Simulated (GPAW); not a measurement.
Input of a GPAW 26.7.0 run:

run.py

```python
import json
import numpy as np
from ase import Atoms
from ase.constraints import FixSymmetry
from ase.io import read, write
from ase.optimize import BFGS
from phonopy import Phonopy
from phonopy.structure.atoms import PhonopyAtoms
from gpaw import GPAW, PW

atoms = read('POSCAR')
atoms.set_initial_magnetic_moments([7.0, 0.0])

calc = GPAW(mode=PW(680),
            xc='PBE',
            kpts={'size': (6, 6, 6), 'gamma': True},
            occupations={'name': 'fermi-dirac', 'width': 0.05},
            nbands=25,
            convergence={'density': 1e-06, 'eigenstates': 1e-09},
            maxiter=150,
            txt='gpaw.txt')
atoms.calc = calc
atoms.set_constraint(FixSymmetry(atoms))
BFGS(atoms, trajectory='relax.traj', logfile='-').run(fmax=0.005, steps=40)
atoms.set_constraint()
energy = atoms.get_potential_energy()
forces = atoms.get_forces()
stress = atoms.get_stress()
calc.write('gs.gpw')
write('result.traj', atoms)
print('Cell:', atoms.cell.cellpar().round(4))
print(atoms.get_scaled_positions().round(5))

def force_constants(scale):
    unit = PhonopyAtoms(symbols=atoms.get_chemical_symbols(), cell=atoms.cell[:] * scale**(1 / 3),
                        scaled_positions=atoms.get_scaled_positions(),
                        magnetic_moments=atoms.get_initial_magnetic_moments())
    ph = Phonopy(unit, supercell_matrix=np.diag([1, 1, 1]), primitive_matrix=np.eye(3), symprec=1e-4)
    ph.generate_displacements(distance=0.03)
    forces = []
    for i, sc in enumerate(ph.supercells_with_displacements):
        a = Atoms(sc.symbols, cell=sc.cell, scaled_positions=sc.scaled_positions, pbc=True,
                  magmoms=sc.magnetic_moments)
        c = GPAW(mode=PW(680),
                 xc='PBE',
                 kpts={'size': (6, 6, 6), 'gamma': True},
                 occupations={'name': 'fermi-dirac', 'width': 0.05},
                 nbands=25,
                 convergence={'density': 1e-06, 'eigenstates': 1e-09},
                 maxiter=150,
                 txt=f'disp-{scale:.3f}-{i:02d}.txt')
        a.calc = c
        f = a.get_forces()
        forces.append(f - f.mean(axis=0))
        print(f'displacement {i}: drift', f.mean(axis=0).round(5), flush=True)
    ph.forces = forces
    ph.produce_force_constants()
    ph.symmetrize_force_constants()
    return ph

qpoints = [[0.0, 0.0, 0.0]]
results = {}
for scale in [1.0]:
    ph = force_constants(scale)
    ph.run_qpoints(qpoints)
    nu = ph.qpoints.frequencies * 33.35641  # THz to cm^-1
    results[f'{scale:.3f}'] = nu.tolist()
    for qp, f in zip(qpoints, nu):
        print(scale, np.round(qp, 4), f.round(2))
json.dump(results, open('phonons.json', 'w'))
```

POSCAR

```
GdO
1.0
    0.0000000000      2.7000000000      2.7000000000
    2.7000000000      0.0000000000      2.7000000000
    2.7000000000      2.7000000000      0.0000000000
Gd O
1 1
Direct
    0.0000000000      0.0000000000      0.0000000000
    0.7500000000      0.7500000000      0.7500000000
```

Potentials or basis: GPAW PAW data sets (gpaw-data 1.2.1), pw.

Launch:

```console
$ OMP_NUM_THREADS=1 python run.py
```

Question: What does it give for the highest phonon frequency at Γ?

Answer: 143 cm⁻¹.

Question: What does it give for the band gap on the k mesh?

Answer: None (metal or under the smearing width).

Phonon frequencies in cm⁻¹ (negative: imaginary):
```csv
q point,frequencies
"(0.000, 0.000, 0.000)",0 0 0 143 143 143
```

Caveat: one-centre terms of the f shell are cut off; spin-orbit coupling is left out, which moves the levels of the heavy elements; a cell with one magnetic atom can't hold antiferromagnetic order, which such compounds often take; without U or exact exchange the f levels are misplaced, which can close gaps and shift moments and volumes. The state reached can hang on the start; a lower one may exist.

Run time: the PBE phonon run behind this took 5.5 min of wall time on one thread of Intel Xeon Platinum 8559C (Emerald Rapids). The host was shared with other jobs, which can slow a run.
